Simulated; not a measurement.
**NiCl2: how well frozen cores do**

The same cell of NiCl2 is computed with full-potential LAPW, PAW with frozen cores and all-electron PAW on datasets made for the crystal, to set the results side by side.

Program: an electronic-structure code. Level of theory: DFT PBE, scalar-relativistic. These are calculated values, not measurements.

## Step 1: The structure to begin with

The structure is monoclinic, space group C2/m (No. 12). The conventional cell has a = 6.081 Å, b = 3.544 Å, c = 6.130 Å, α = 90.00°, β = 109.40°, γ = 90.00°. Ni (site symmetry 2/m) has 6 Cl at 2.49 to 2.50 Å as nearest neighbours. Around Cl (site symmetry m) lie 3 Ni at 2.49 to 2.50 Å.

Cell or atoms stand a little off a more symmetric structure (R-3m at a tolerance of 0.3 Å), so results at this geometry aren't those of that ideal crystal.

Coordinates:

```cif
data_structure
_symmetry_space_group_name_H-M 'P 1'
_symmetry_Int_Tables_number 1
_cell_length_a 3.5189
_cell_length_b 3.5189
_cell_length_c 6.1300
_cell_angle_alpha 106.680
_cell_angle_beta 106.680
_cell_angle_gamma 60.463
_cell_volume 62.29
loop_
_atom_site_label
_atom_site_type_symbol
_atom_site_fract_x
_atom_site_fract_y
_atom_site_fract_z
_atom_site_occupancy
Ni1 Ni 0.00000 0.00000 0.00000 1
Cl1 Cl 0.25000 0.25000 0.75000 1
Cl2 Cl 0.75000 0.75000 0.25000 1
```

The cell is a deposited one (Crystallography Open Database entry 5910127); the temperature and pressure of the measurement aren't taken into account, and nothing was relaxed.

Atoms are numbered in the order of the input: Ni1, Cl2, Cl3.

## Step 2: Full-potential LAPW

The input, input.yaml:

```yaml
crystal:
  lattice:
    - [3.0403617824, -1.7717644172, 0.0]
    - [3.0403617824, 1.7717644172, 0.0]
    - [-2.0364215598, 0.0, 5.7818568366]
  atoms:
    - { symbol: Ni, position: [0.0, 0.0, 0.0], spin: 1.5 }
    - { symbol: Cl, position: [0.25, 0.25, 0.75] }
    - { symbol: Cl, position: [0.75, 0.75, 0.25] }
magnetization:
  spin_polarized: true
kpoints:
  mp_grid: { grid: [12, 12, 7] }
  band_path:
    path:
      - [0.0, 0.0, 0.0]
      - [-0.3454305648, 0.3454305648, 0.0]
      - [-0.6545694352, -0.3454305648, 0.0]
      - [-0.5, -0.5, 0.0]
      - [0.0, 0.0, 0.0]
      - [-0.5, -0.5, 0.5]
      - [-0.6860171946, -0.3139828054, 0.5]
      - [-0.3139828054, 0.3139828054, 0.5]
      - [0.0, 0.0, 0.5]
    npoints: 8
scf:
  occupations: { method: fermi_dirac, width: 0.03 }
hamiltonian:
  xc: pbe
  pseudopotentials: { kind: all_electron, lapw: { basis_error: 0.001 } }
output:
  forces: true
  stress: true
  eigenvalues: true
  populations: true
  dos: { projected: true, de: 0.2, e_range: [-14, 8] }
```

Standard output:

```text
Ni: projections on atomic orbitals take those of the free atom 1s2 2s2 2p6 3s2 3p6 3d8 4s2, of charge +0.00 (hamiltonian.pseudopotentials.projection_atoms)
Cl: projections on atomic orbitals take those of the free atom 1s2 2s2 2p6 3s2 3p5, of charge +0.00 (hamiltonian.pseudopotentials.projection_atoms)
LAPW: plane waves up to 8.103 Å⁻¹, error target 1.0e-3 eV per atom; small_component_spin mean_spin; Cl in spheres of 1.129 Å, 15 of its electrons in bands, Dirac shells []; Ni in spheres of 1.362 Å, 18 of its electrons in bands, Dirac shells []
Engine: dft
Pseudopotentials: kind: all_electron
Pseudopotential: Ni, LAPW, valence charge 18, Koelling and Harmon's equation, gaussian nucleus
Pseudopotential: Cl, LAPW, valence charge 15, Koelling and Harmon's equation, gaussian nucleus
Functional definition: PBE
  parameter kappa = 0.804
  parameter beta = 0.06672455060314922
  exchange = pbe_x(kappa = kappa, mu = beta*pi^2/3)
  correlation = pbe_c(beta = beta)
Crystal: 3 atoms, lattice volume = 62.291 Å³
Basis set: ecut = 250.1695750769868 eV, 555 PW (Γ), exchange–correlation at level 2
Bands: 30, of which v1, the nominal top of the filled ones, is band 24 counted from 1 (23 counted from 0)
Symmetry: 4 space group operations
Space group: C2/m (ITA 12), of the structure as read, at distance tolerance 4.0e-5 Å
Magnetic group: BNS 12.58 (UNI 65), of the structure as read, at distance tolerance 4.0e-5 Å
k-points: 277 of 1008
Non-local potential: Ni, projectors of the file, none
Non-local potential: Cl, projectors of the file, none
Initial density: superposition of atomic densities (chi_scale 0.1, normalization cell, long waves kept (reshape's long-wave potential 0.43 eV rms))
Starting moments: Σ|m| = 1.5 μB on 1 of 3 sites
Initial wavefunctions: plane waves of lowest kinetic energy (no species holds an atomic orbital)
Functional: x = pbe(κ = 0.804, μ = 0.2195149727645171), c = pbe(β = 0.06672455060314922)
iter 1 solved again at ethr=3.10e-4 eV; its pass at ethr=1.00e-1 eV (dr2=1.49e-1 eV) is discarded
SCF iter   1: F=—  HF=-66500.262911 eV  |F-HF|=—  |Δ(HF+E_count)|=         —  Δρ=1.25e-2 (↑1.25e-2 ↓6.66e-3)  dr2=1.49e-1  dr2_m=3.01e-2  M=2.000 μB ∫|m|=2.006 μB  β_m=0.30  ethr=3.10e-4  ⟨swp⟩=3.0  Hψ=112407  notcnv=0
Mixer restart at iter 1: flushing history
preconditioner: auto → Resta (q_TF=auto, 2.612 Å⁻¹)  ε∞=5.2  [insulator: Δε(μ)=0.557 eV  Ē_g=11.213 eV  σ=0.030 eV  W_gap=1.00  n_scr=22 (ndim 8)  ℏωp=23.0 eV  f_vac=0.126  D(μ)=0.00/eV (n_scr^D=0)  ε∞_Penn≈5.2]
spin=Collinear: Resta preconditioning applied to the charge; magnetization (m = ρ↑ − ρ↓) channel mixes plain (no charge-response kernel on spin).
SCF iter   2: F=—  HF=-66500.455055 eV  |F-HF|=—  |Δ(HF+E_count)|=   1.92e-1  Δρ=9.60e-3 (↑9.60e-3 ↓5.90e-3)  dr2=1.37e-1  dr2_m=1.31e-2  M=2.000 μB ∫|m|=2.015 μB  β_m=0.48  ethr=3.10e-4  ⟨swp⟩=2.2  Hψ=50881  notcnv=0  defer=2
SCF iter   3: F=—  HF=-66500.560094 eV  |F-HF|=—  |Δ(HF+E_count)|=         —  Δρ=4.74e-3 (↑4.74e-3 ↓4.42e-3)  dr2=3.64e-2  dr2_m=7.26e-3  M=2.000 μB ∫|m|=2.032 μB  β_m=0.48  ethr=2.85e-4  ⟨swp⟩=2.5  Hψ=51291  notcnv=0
Mixer restart at iter 3: flushing history
SCF iter   4: F=—  HF=-66500.638010 eV  |F-HF|=—  |Δ(HF+E_count)|=   7.79e-2  Δρ=3.44e-3 (↑3.44e-3 ↓3.37e-3)  dr2=4.02e-2  dr2_m=9.15e-4  M=2.000 μB ∫|m|=2.043 μB  β_m=0.42  ethr=7.59e-5  ⟨swp⟩=3.0  Hψ=54588  notcnv=0
SCF iter   5: F=—  HF=-66500.604805 eV  |F-HF|=—  |Δ(HF+E_count)|=   3.32e-2  Δρ=2.55e-3 (↑2.55e-3 ↓1.63e-3)  dr2=9.63e-3  dr2_m=1.10e-3  M=2.000 μB ∫|m|=2.044 μB  β_m=0.55  ethr=7.59e-5  ⟨swp⟩=2.8  Hψ=51641  notcnv=0
SCF iter   6: F=—  HF=-66500.637011 eV  |F-HF|=—  |Δ(HF+E_count)|=         —  Δρ=7.45e-4 (↑7.45e-4 ↓5.49e-4)  dr2=1.46e-3  dr2_m=2.95e-5  M=2.000 μB ∫|m|=2.054 μB  β_m=0.71  ethr=2.01e-5  ⟨swp⟩=2.0  Hψ=50157  notcnv=0
the basis was enlarged: its passes take 1.8 MiB over the memory plan, 2 of 2 planned eigensolver slots
SCF iter   7: F=—  HF=-66500.639635 eV  |F-HF|=—  |Δ(HF+E_count)|=   2.62e-3  Δρ=2.53e-4 (↑1.83e-4 ↓2.53e-4)  dr2=1.99e-4  dr2_m=1.43e-6  M=2.000 μB ∫|m|=2.056 μB  β_m=0.77  ethr=3.05e-6  ⟨swp⟩=2.1  Hψ=47655  notcnv=0
iter 8 solved again at ethr=2.28e-8 eV; its pass at ethr=4.15e-7 eV (dr2=1.10e-5 eV) is discarded
SCF iter   8: F=—  HF=-66500.639791 eV  |F-HF|=—  |Δ(HF+E_count)|=   1.56e-4  Δρ=7.91e-5 (↑4.00e-5 ↓7.91e-5)  dr2=1.10e-5  dr2_m=8.29e-7  M=2.000 μB ∫|m|=2.056 μB  β_m=0.88  ethr=2.28e-8  ⟨swp⟩=2.0  Hψ=82819  notcnv=0
SCF iter   9: F=—  HF=-66500.639841 eV  |F-HF|=—  |Δ(HF+E_count)|=   5.06e-5  Δρ=2.05e-5 (↑1.26e-5 ↓2.05e-5)  dr2=1.00e-6  dr2_m=5.17e-8  M=2.000 μB ∫|m|=2.056 μB  β_m=0.88  ethr=2.28e-8  ⟨swp⟩=3.0  Hψ=50747  notcnv=0
SCF iter  10: F=—  HF=-66500.639845 eV  |F-HF|=—  |Δ(HF+E_count)|=   3.43e-6  Δρ=1.32e-5 (↑6.71e-6 ↓1.32e-5)  dr2=4.86e-7  dr2_m=2.02e-8  M=2.000 μB ∫|m|=2.056 μB  β_m=0.94  ethr=2.09e-9  ⟨swp⟩=3.0  Hψ=49186  notcnv=0
SCF iter  11: F=—  HF=-66500.639845 eV  |F-HF|=—  |Δ(HF+E_count)|=   8.42e-7  Δρ=3.70e-6 (↑1.76e-6 ↓3.70e-6)  dr2=2.38e-8  dr2_m=1.51e-9  M=2.000 μB ∫|m|=2.056 μB  β_m=0.88  ethr=1.01e-9  ⟨swp⟩=3.0  Hψ=52511  notcnv=0
SCF iter  12: F=—  HF=-66500.639846 eV  |F-HF|=—  |Δ(HF+E_count)|=   1.39e-7  Δρ=1.28e-6 (↑8.68e-7 ↓1.28e-6)  dr2=3.18e-9  dr2_m=2.03e-10  M=2.000 μB ∫|m|=2.056 μB  β_m=0.94  ethr=4.96e-11  ⟨swp⟩=3.0  Hψ=49504  notcnv=0
SCF iter  13: F=-66500.639846 eV  HF=-66500.639846 eV  |F-HF|=4.22e-10  |Δ(HF+E_count)|=   6.93e-9  Δρ=6.03e-7 (↑2.88e-7 ↓6.03e-7)  dr2=4.84e-10  dr2_m=4.58e-11  M=2.000 μB ∫|m|=2.056 μB  ethr=6.62e-12  ⟨swp⟩=3.0  Hψ=51176  notcnv=0
SCF 1 converged in 13 iterations: F = -66500.639846 eV  dr2 = 4.84e-10
NSCF: frozen V_eff on 65 k-points
SCF converged after 13 iterations
Magnetization: 2.0000 μB (25.0000 up, 23.0000 down)
Absolute magnetization: 2.0557 μB (∫|ρ↑−ρ↓|)
Spin contamination: 0.0027 ħ² per cell (⟨S²⟩ above its minimum at these occupations)
Per-site moments (μB) at R_I (Å): [(1.5091190797678777, 1.3624490155494653), (0.20728979420180682, 1.1290102768739938), (0.20728979420180682, 1.1290102768739938)]
Free energy (F): -66500.639846 eV
Harris-Foulkes:  -66500.639846 eV  (|F-HF|=4.22e-10)
Internal energy: -66500.639846 eV  (E = F + TS)
E sigma→0 (E₀):  -66500.639846 eV
Fermi energy:    5.704090 eV
--- Per-component energies (eV) ---
  E_band       = -3627.296301
  E_kinetic    = 67287.841879
  E_xc         = -3263.715342
  E_electrostatic = -130524.766382  (all electrons and nuclei)
  E_smearing   = -0.000000  (= −TS)
  E_closure    = 0.000000  (closes the sum)
  E_atoms      = -66488.208999  (free atoms, spherical and without spin; not in F)
  Σ components = -66500.639846   (vs F -66500.639846, Δ=0.00e0)
  Basis errors (estimates in eV, not in F): energy 4.8e-4 per atom: plane waves 4.3e-4 (2.5e-4 summed), levels above the bands 1.5e-141, relativity 5.8e-8, radial functions 5.1e-5, core shells 4.4e-10; eigenvalues (radial functions only) 2.6e-6; not estimated: angular momenta, meshes, grids; target (lapw.basis_error) 1.0e-3; muffin-tin radii Cl 1.129 Å, Ni 1.362 Å
--- Forces (eV/Å), atoms counted from 1 ---
  atom   1  Ni     0.00000000     0.00000000     0.00000000
  atom   2  Cl    -0.00526012     0.00000000     1.17307104
  atom   3  Cl     0.00526012     0.00000000    -1.17307104
  max |Σ_I F_I| component: 0.00e0 eV/Å
--- Stress (GPa, compression-positive) ---
       -3.454577       0.000000       0.074436
        0.000000      -3.965018       0.000000
        0.074436       0.000000      -5.598120
  P = ⅓ Tr σ = -4.3392 GPa (-43.392 kbar)
--- Band table (eV; the first three rows and the last of 554) ---
  k-point 0 ↑: bands = ["-240.1927", "-240.1927", "-179.1225", "-179.1225", "-179.1216", "-179.1216", "-179.1140", "-179.1140", "-98.5709", "-58.9750", "-58.9360", "-58.9259", "-9.9045", "-9.0609", "0.3311", "1.6817", "1.6965", "3.5441", "3.5615", "3.8607", "4.0086", "4.0367", "4.0842", "5.0298", "5.0476", "9.4141", "11.6189", "14.5665", "14.6889", "16.7277"]
  k-point 1 ↑: bands = ["-240.1927", "-240.1927", "-179.1225", "-179.1225", "-179.1216", "-179.1216", "-179.1140", "-179.1140", "-98.5709", "-58.9750", "-58.9360", "-58.9259", "-9.8739", "-9.1022", "0.4509", "1.6871", "1.7019", "3.5436", "3.5611", "3.7141", "3.9816", "3.9920", "4.0222", "5.0515", "5.0697", "9.6406", "11.6532", "14.6244", "14.7464", "16.5600"]
  k-point 2 ↑: bands = ["-240.1927", "-240.1927", "-179.1225", "-179.1225", "-179.1216", "-179.1216", "-179.1140", "-179.1140", "-98.5709", "-58.9750", "-58.9360", "-58.9259", "-9.7905", "-9.2096", "0.7755", "1.6995", "1.7142", "3.2172", "3.5426", "3.5601", "3.9241", "3.9543", "3.9631", "5.0966", "5.1157", "10.1598", "11.7211", "14.7682", "14.8891", "16.1125"]
  k-point 276 ↓: bands = ["-240.1458", "-240.1458", "-179.0565", "-179.0565", "-179.0556", "-179.0556", "-179.0500", "-179.0500", "-96.6634", "-57.0900", "-57.0849", "-57.0825", "-8.7260", "-8.6866", "0.7480", "1.4863", "2.4619", "2.7977", "2.8283", "3.2772", "4.4829", "4.7891", "4.8629", "6.5710", "6.6151", "10.9614", "12.5741", "14.0045", "14.6076", "15.6099"]
--- Löwdin populations: 3 sites ---
  site symbol       q [e]    m [muB]
     0     Ni     27.0449     1.4809
     1     Cl     17.3973     0.2638
     2     Cl     17.3973     0.2638
  spilling = 0.002589 (of n_electrons = 62.000000)
```

It took 4.1 min on 1 thread, shared host.

In short: pressure -4.34 GPa; gap 1.13 eV; largest force 1.173 eV/Å; spin moments Ni1 1.51, Cl2 0.21 μB.

At the corners of the path, spin up (eV, zero at the valence-band top):

```csv
point,band 22,band 23,band 24,band 25,band 26,band 27,band 28
Γ,-1.12,-1.07,-0.12,-0.11,4.26,6.46,9.41
C,-1.13,-1.12,-0.62,-0.54,5.77,7.87,8.37
C2,-1.13,-1.12,-0.62,-0.54,5.77,7.87,8.37
Y2,-1.36,-1.16,-0.13,-0.08,4.68,6.47,8.35
Γ,-1.12,-1.07,-0.12,-0.11,4.26,6.46,9.41
M2,-1.37,-1.13,-0.55,-0.35,5.54,7.31,8.71
D,-1.14,-1.11,-0.66,-0.50,5.76,7.69,8.54
D2,-1.14,-1.11,-0.66,-0.50,5.76,7.69,8.54
A,-1.25,-1.21,-0.02,0.00,5.54,6.59,9.77
```

Levels at the path's labelled points, spin down, in eV from the valence-band top:

```csv
point,band 20,band 21,band 22,band 23,band 24,band 25,band 26
Γ,-0.83,-0.61,-0.60,-0.49,1.48,1.49,4.48
C,-2.07,-0.51,-0.31,-0.29,1.37,1.40,6.09
C2,-2.07,-0.51,-0.31,-0.29,1.37,1.40,6.09
Y2,-1.99,-0.74,-0.36,-0.30,1.56,1.71,4.96
Γ,-0.83,-0.61,-0.60,-0.49,1.48,1.49,4.48
M2,-1.87,-0.67,-0.37,-0.29,1.41,1.45,5.87
D,-2.08,-0.51,-0.31,-0.30,1.35,1.43,6.08
D2,-2.08,-0.51,-0.31,-0.30,1.35,1.43,6.08
A,-1.00,-0.60,-0.59,-0.44,1.54,1.55,5.81
```

(Part 1 of 3 ends here.)
